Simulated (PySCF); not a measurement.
**TlF: basis, grid and Hamiltonian**

The method stays; parts of the set-up, such as the basis or the Hamiltonian, are changed.

The runs use PySCF 2.14.0; method and basis as typed in the scripts.

1 further run of the same task is left out (for a known fault of the program).

### Step 1. The system as given

TlF: 2 atoms, charge 0, spin multiplicity 1.

Bond lengths: Tl1–F2 2.352 Å.

### Step 2. Base script

Contents of input.py:

```python
from pyscf import gto, dft

mol = gto.M(
    atom='Tl 0 0 0; F 0 0 2.352',
    basis='jorge-dzp-dkh',
    charge=0,
    spin=0,
    verbose=4,
)
mf = dft.RKS(mol, xc='blyp')
mf = mf.sfx2c1e()
mf.kernel()
g = mf.nuc_grad_method()
g.grid_response = True
g.kernel()
mf.dip_moment()
print('orbital energies (hartree):', mf.mo_energy[..., max(0, mol.nelec[1]-3):mol.nelec[0]+3].round(4))
```

Command:

```
> OMP_NUM_THREADS=1 python input.py
```

The log of this run is left out.

It gives: E(SCF) = -20322.827769 Eh, 13 cycles, μ = 4.89 D, gradient on the second atom 0.0492 Eh/bohr.

The bond length is a typed value, not an optimised one.

### Step 3. Def2-svp (core potential on, X2C off)

Variant 1 changes basis set: jorge-dzp-dkh → def2-svp; core potential: off → on; spin-free X2C: on → off. The core potential changes with it: totals don't compare.

Changes to input.py since step 2:

```diff
@@ -4,3 +4,4 @@
     atom='Tl 0 0 0; F 0 0 2.352',
-    basis='jorge-dzp-dkh',
+    basis='def2-svp',
+    ecp={'Tl': 'def2-svp'},
     charge=0,
@@ -10,3 +11,2 @@
 mf = dft.RKS(mol, xc='blyp')
-mf = mf.sfx2c1e()
 mf.kernel()
```

Command:

```
> OMP_NUM_THREADS=1 python input.py
```

The log of the run (excerpt; [...] marks lines left out):

```text
[lines on the frontier levels of each cycle are left out]
PySCF version 2.14.0

[INPUT] verbose = 4
[INPUT] num. atoms = 2
[INPUT] num. electrons = 30
[INPUT] charge = 0
[INPUT] spin (= nelec alpha-beta = 2S) = 0
[INPUT] symmetry False subgroup None
[INPUT] Mole.unit = angstrom
[INPUT] Symbol           X                Y                Z      unit          X                Y                Z       unit  Magmom
[INPUT]  1 Tl     0.000000000000   0.000000000000   0.000000000000 AA    0.000000000000   0.000000000000   0.000000000000 Bohr   0.0
[INPUT]  2 F      0.000000000000   0.000000000000   2.352000000000 AA    0.000000000000   0.000000000000   4.444635844977 Bohr   0.0

nuclear repulsion = 42.5231687346429
number of shells = 16
number of NR pGTOs = 85
number of NR cGTOs = 40
basis = def2-svp
ecp = {'Tl': 'def2-svp'}

******** <class 'pyscf.dft.rks.RKS'> ********
method = RKS
initial guess = minao
damping factor = 0
level_shift factor = 0
DIIS = <class 'pyscf.scf.diis.CDIIS'>
diis_start_cycle = 1
diis_space = 8
diis_damp = 0
SCF conv_tol = 1e-09
SCF conv_tol_grad = None
SCF max_cycles = 50
direct_scf = True
direct_scf_tol = 1e-13
XC library pyscf.dft.libxc version 7.0.0
    S. Lehtola, C. Steigemann, M. J.T. Oliveira, and M. A.L. Marques.,  SoftwareX 7, 1–5 (2018)
XC functionals = blyp
    A. D. Becke.,  Phys. Rev. A 38, 3098 (1988)
    C. Lee, W. Yang, and R. G. Parr.,  Phys. Rev. B 37, 785 (1988)
    B. Miehlich, A. Savin, H. Stoll, and H. Preuss.,  Chem. Phys. Lett. 157, 200 (1989)
radial grids:
    Treutler-Ahlrichs [JCP 102, 346 (1995); DOI:10.1063/1.469408] (M4) radial grids

becke partition: Becke, JCP 88, 2547 (1988); DOI:10.1063/1.454033
pruning grids: <function nwchem_prune>
grids dens level: 3
symmetrized grids: False
atomic radii adjust function: <function treutler_atomic_radii_adjust>
small_rho_cutoff = 0
Set gradient conv threshold to 3.16228e-05
Initial guess from minao.
tot grids = 37192
init E= -250.574178886692
cycle= 1 E= -271.850964279033  delta_E= -21.3  |g|=  1.5  |ddm|= 12.1
cycle= 2 E= -265.684605669207  delta_E= 6.17  |g|= 4.39  |ddm|= 5.32
cycle= 3 E= -271.865770319204  delta_E= -6.18  |g|= 1.39  |ddm|= 3.28
cycle= 4 E= -272.285272286999  delta_E= -0.42  |g|= 0.114  |ddm|= 1.44
cycle= 5 E= -272.263315335685  delta_E= 0.022  |g|= 0.328  |ddm|= 0.463
cycle= 6 E= -272.274612315921  delta_E= -0.0113  |g|= 0.262  |ddm|= 0.0772
cycle= 7 E= -272.287102332191  delta_E= -0.0125  |g|= 0.13  |ddm|= 0.104
cycle= 8 E= -272.29135631201  delta_E= -0.00425  |g|= 0.00368  |ddm|= 0.112
cycle= 9 E= -272.291358379392  delta_E= -2.07e-06  |g|= 0.0027  |ddm|= 0.00685
cycle= 10 E= -272.291360032069  delta_E= -1.65e-06  |g|= 0.000299  |ddm|= 0.00227
cycle= 11 E= -272.291360054119  delta_E= -2.21e-08  |g|= 3.2e-05  |ddm|= 0.00025
cycle= 12 E= -272.291360054377  delta_E= -2.58e-10  |g|= 2.62e-07  |ddm|= 2.82e-05
Extra cycle  E= -272.291360054377  delta_E=    0  |g|= 1.03e-06  |ddm|= 1.33e-06
converged SCF energy = -272.291360054377

******** <class 'pyscf.grad.rks.Gradients'> for <class 'pyscf.dft.rks.RKS'> ********
unit = Eh/Bohr
grid_response = True
--------------- RKS gradients ---------------
         x                y                z
0 Tl     0.0000000000    -0.0000000000    -0.0390102261
1 F    -0.0000000000     0.0000000000     0.0390102261
----------------------------------------------
Dipole moment(X, Y, Z, Debye):  0.00000, -0.00000, -4.46281
orbital energies (hartree): [-0.2147 -0.2072 -0.2072 -0.0857 -0.0857 -0.0308]
```

Run time: 4.8 s. Hardware: 1 thread of Intel Xeon Platinum 8488C, shared host.

Outcome: E(SCF) = -272.291360 Eh, 12 cycles, μ = 4.46 D, gradient on the second atom 0.0390 Eh/bohr.

### Step 4. Lanl2dz (core potential on, X2C off)

Variant 2 changes basis set: jorge-dzp-dkh → lanl2dz; core potential: off → on; spin-free X2C: on → off. The core potential changes with it: totals don't compare.

Changes to input.py since step 2:

```diff
@@ -4,3 +4,4 @@
     atom='Tl 0 0 0; F 0 0 2.352',
-    basis='jorge-dzp-dkh',
+    basis='lanl2dz',
+    ecp={'Tl': 'lanl2dz'},
     charge=0,
@@ -10,3 +11,2 @@
 mf = dft.RKS(mol, xc='blyp')
-mf = mf.sfx2c1e()
 mf.kernel()
```

Command:

```
> OMP_NUM_THREADS=1 python input.py
```

The log of the run (excerpt; [...] marks lines left out):

```text
[lines on the frontier levels of each cycle are left out]
[... 4 set-up lines left out, the same as in an earlier log ...]
[INPUT] num. electrons = 22
[... 8 set-up lines left out, the same as in an earlier log ...]
nuclear repulsion = 26.3238663595408
number of shells = 11
number of NR pGTOs = 52
number of NR cGTOs = 27
basis = lanl2dz
ecp = {'Tl': 'lanl2dz'}
[... 33 set-up lines left out, the same as in an earlier log ...]
init E= -142.87647553516
cycle= 1 E= -139.084914500434  delta_E= 3.79  |g|= 4.24  |ddm|= 6.38
cycle= 2 E= -134.166027066546  delta_E= 4.92  |g|= 6.43  |ddm|= 7.75
cycle= 3 E= -149.728189531203  delta_E= -15.6  |g|= 2.97  |ddm|= 6.05
cycle= 4 E= -146.50503540195  delta_E= 3.22  |g|= 4.59  |ddm|=  3.6
cycle= 5 E= -151.572684011386  delta_E= -5.07  |g|= 0.765  |ddm|= 2.69
cycle= 6 E= -149.930332784435  delta_E= 1.64  |g|= 2.89  |ddm|= 1.84
cycle= 7 E= -150.746120460495  delta_E= -0.816  |g|= 2.12  |ddm|= 0.386
cycle= 8 E= -150.777664927616  delta_E= -0.0315  |g|= 2.09  |ddm|= 0.0551
cycle= 9 E= -151.328288470566  delta_E= -0.551  |g|= 1.27  |ddm|= 0.398
cycle= 10 E= -151.645146655608  delta_E= -0.317  |g|= 0.403  |ddm|= 1.12
cycle= 11 E= -151.685245519352  delta_E= -0.0401  |g|= 0.0887  |ddm|= 0.279
cycle= 12 E= -151.687118473691  delta_E= -0.00187  |g|= 0.0102  |ddm|= 0.0721
cycle= 13 E= -151.687137728922  delta_E= -1.93e-05  |g|= 0.00191  |ddm|= 0.00663
cycle= 14 E= -151.687138617068  delta_E= -8.88e-07  |g|= 9.38e-05  |ddm|= 0.00141
cycle= 15 E= -151.687138619067  delta_E= -2e-09  |g|= 6.68e-07  |ddm|= 6.84e-05
cycle= 16 E= -151.687138619067  delta_E= -5.68e-14  |g|= 7.87e-07  |ddm|= 5.58e-07
Extra cycle  E= -151.687138619065  delta_E= 2.05e-12  |g|= 3.07e-06  |ddm|= 2.76e-06
converged SCF energy = -151.687138619065

******** <class 'pyscf.grad.rks.Gradients'> for <class 'pyscf.dft.rks.RKS'> ********
unit = Eh/Bohr
grid_response = True
--------------- RKS gradients ---------------
         x                y                z
0 Tl    -0.0000000000    -0.0000000000    -0.0222135401
1 F     0.0000000000     0.0000000000     0.0222135401
----------------------------------------------
Dipole moment(X, Y, Z, Debye): -0.00000, -0.00000, -5.46147
orbital energies (hartree): [-0.1958 -0.1934 -0.1934 -0.0647 -0.0647 -0.0128]
```

It took 4.1 s on 1 thread of Intel Xeon Platinum 8488C, shared host.

Outcome: E(SCF) = -151.687139 Eh, μ = 5.46 D, gradient on the second atom 0.0222 Eh/bohr.

### Step 5. Cartesian functions on

Variant 3 changes Cartesian functions: off → on.

Changes to input.py since step 2:

```diff
@@ -7,2 +7,3 @@
     spin=0,
+    cart=True,
     verbose=4,
```

Command:

```
> OMP_NUM_THREADS=1 python input.py
```

The log of the run (excerpt; [...] marks lines left out):

```text
[lines on the frontier levels of each cycle are left out]
[... 4 set-up lines left out, the same as in an earlier log ...]
[INPUT] num. electrons = 90
[... 4 set-up lines left out, the same as in an earlier log ...]
[INPUT] Cartesian GTO integrals (6d 10f)
[... 4 set-up lines left out, the same as in an earlier log ...]
nuclear repulsion = 164.017936547908
number of shells = 28
number of NR pGTOs = 199
number of NR cGTOs = 89
basis = jorge-dzp-dkh
ecp = {}
[... 1 set-up line left out, the same as in an earlier log ...]
******** <class 'pyscf.x2c.sfx2c1e.sfX2C1eRKS'> ********
method = sfX2C1eRKS
[... 28 set-up lines left out, the same as in an earlier log ...]
******** <class 'pyscf.x2c.sfx2c1e.SpinFreeX2CHelper'> ********
approx = 1e
xuncontract = 1
[... 3 set-up lines left out, the same as in an earlier log ...]
init E= -20313.5164421664
cycle= 1 E= -20326.652966453  delta_E= -13.1  |g|= 1.35  |ddm|= 11.6
cycle= 2 E= -20316.9210780858  delta_E= 9.73  |g|= 3.63  |ddm|= 4.88
cycle= 3 E= -20326.5026443675  delta_E= -9.58  |g|=  1.3  |ddm|= 5.03
cycle= 4 E= -20326.7444776872  delta_E= -0.242  |g|= 0.599  |ddm|= 0.706
cycle= 5 E= -20326.8423890654  delta_E= -0.0979  |g|= 0.181  |ddm|= 0.634
cycle= 6 E= -20326.8452305911  delta_E= -0.00284  |g|= 0.0771  |ddm|= 0.101
cycle= 7 E= -20326.8446740137  delta_E= 0.000557  |g|= 0.0885  |ddm|= 0.0431
cycle= 8 E= -20326.8447102604  delta_E= -3.62e-05  |g|= 0.0842  |ddm|= 0.0129
cycle= 9 E= -20326.8454410796  delta_E= -0.000731  |g|= 0.0656  |ddm|= 0.0222
cycle= 10 E= -20326.8464394311  delta_E= -0.000998  |g|= 0.0117  |ddm|= 0.0495
cycle= 11 E= -20326.8464729099  delta_E= -3.35e-05  |g|= 0.000422  |ddm|= 0.0129
cycle= 12 E= -20326.8464729398  delta_E= -2.99e-08  |g|= 1.64e-05  |ddm|= 0.000704
cycle= 13 E= -20326.8464729398  delta_E= -1.09e-11  |g|= 7.05e-06  |ddm|= 1.97e-05
Extra cycle  E= -20326.8464729397  delta_E= 1.2e-10  |g|= 2.58e-05  |ddm|= 2.96e-05
converged SCF energy = -20326.8464729397

******** <class 'pyscf.grad.rks.Gradients'> for <class 'pyscf.x2c.sfx2c1e.sfX2C1eRKS'> ********
unit = Eh/Bohr
grid_response = True
--------------- sfX2C1eRKS gradients ---------------
         x                y                z
0 Tl    -0.0000000000    -0.0000000000    -0.0444789088
1 F     0.0000000000     0.0000000000     0.0444789088
----------------------------------------------
Dipole moment(X, Y, Z, Debye):  0.00000, -0.00000, -4.90727
orbital energies (hartree): [-0.2124 -0.2075 -0.2075 -0.0807 -0.0807 -0.0248]
```

Run time: 13 s. Hardware: 1 thread of Intel Xeon Platinum 8488C, shared host.

Outcome: E(SCF) = -20326.846473 Eh (-109.3545 eV from the base), 13 cycles, μ = 4.91 D, gradient on the second atom 0.0445 Eh/bohr.

### Step 6. Side by side

```csv
run,E(SCF) (hartree),from base (eV),cycles,gap (eV),SCF dipole (D),functions
base,-20322.827769,0,13,3.44,4.89,78
"def2-svp (core potential on, X2C off)",-272.291360,not comparable,12,3.31,4.46,40
"lanl2dz (core potential on, X2C off)",-151.687139,not comparable,16,3.50,5.46,27
Cartesian functions on,-20326.846473,-109.3545,13,3.45,4.91,89
```

Wall time on 1 thread of Intel Xeon Platinum 8488C, shared host, start-up included: base 13 s; def2-svp (core potential on, X2C off) 4.8 s; lanl2dz (core potential on, X2C off) 4.1 s; Cartesian functions on 13 s.

Total energies from different bases, Hamiltonians or methods carry different errors, so properties are taken as differences within one set-up.
